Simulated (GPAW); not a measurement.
Crystal: MnS.

```xyz
2
Lattice="0.0000 2.6045 2.6045 2.6045 0.0000 2.6045 2.6045 2.6045 0.0000" Properties=species:S:1:pos:R:3 pbc="T T T"
Mn    0.0000    0.0000    0.0000
S     2.6045    2.6045    2.6045
```

| Quantity | Value |
| --- | --- |
| Program | GPAW 26.7.0 |
| Task | relaxation of cell and atoms |
| Functional | PBEsol |
| Dispersion | D4 |
| Potentials or basis | PAW data sets generated in the run's folder for this functional |
| Cutoff | 600 eV |
| Basis | pw |
| k mesh | 9 × 9 × 9 |
| Occupations | fermi-dirac, width 0.05 eV |
| Spin | collinear spin, ferromagnetic start |
| Starting moments | [4.0, 0.0] μB |

At the start: pressure -9.1 GPa; volume 17.67 Å³/atom.

Task: How do energy, volume and symmetry change on relaxing?

Result: Over 5 steps the energy falls by 108.4 meV/atom and the volume is 14.56 Å³/atom (-17.6 %); space group Fm-3m (No. 225, to 0.05 Å); moment 3.93 μB per cell.

Step by step:
```csv
step,energy change (eV),largest force (eV/Å),pressure (GPa),volume (Å³)
1,0.0000,0.0000,-9.12,35.33
2,-0.0401,0.0000,-8.29,34.58
3,-0.2167,0.0000,0.35,29.04
4,-0.2169,0.0000,-0.30,29.21
5,-0.2169,0.0000,0.00,29.13
```

Final structure:
```
Mn S
1.0
     0.00000    2.44212    2.44212
     2.44212    0.00000    2.44212
     2.44212    2.44212    0.00000
Mn S
1 1
Direct
  0.00000 0.00000 0.00000
  0.50000 0.50000 0.50000
```

Caveat: each step starts from the last one's moments, so a moment once lost doesn't come back; the real-space grid changes only in steps as the cell moves; the volume moved by over 15 % at a fixed basis, so the end points are rough; a cell with one magnetic atom can't hold antiferromagnetic order, which such compounds often take; pairwise dispersion overbinds metals, which lowers pressure and volume.

Run time: the PBEsol+D4 cell relaxation behind this (2 atoms in its input) needed 4.1 min of wall time on one thread of Arm Neoverse V2. The host was shared, so the time is rough.
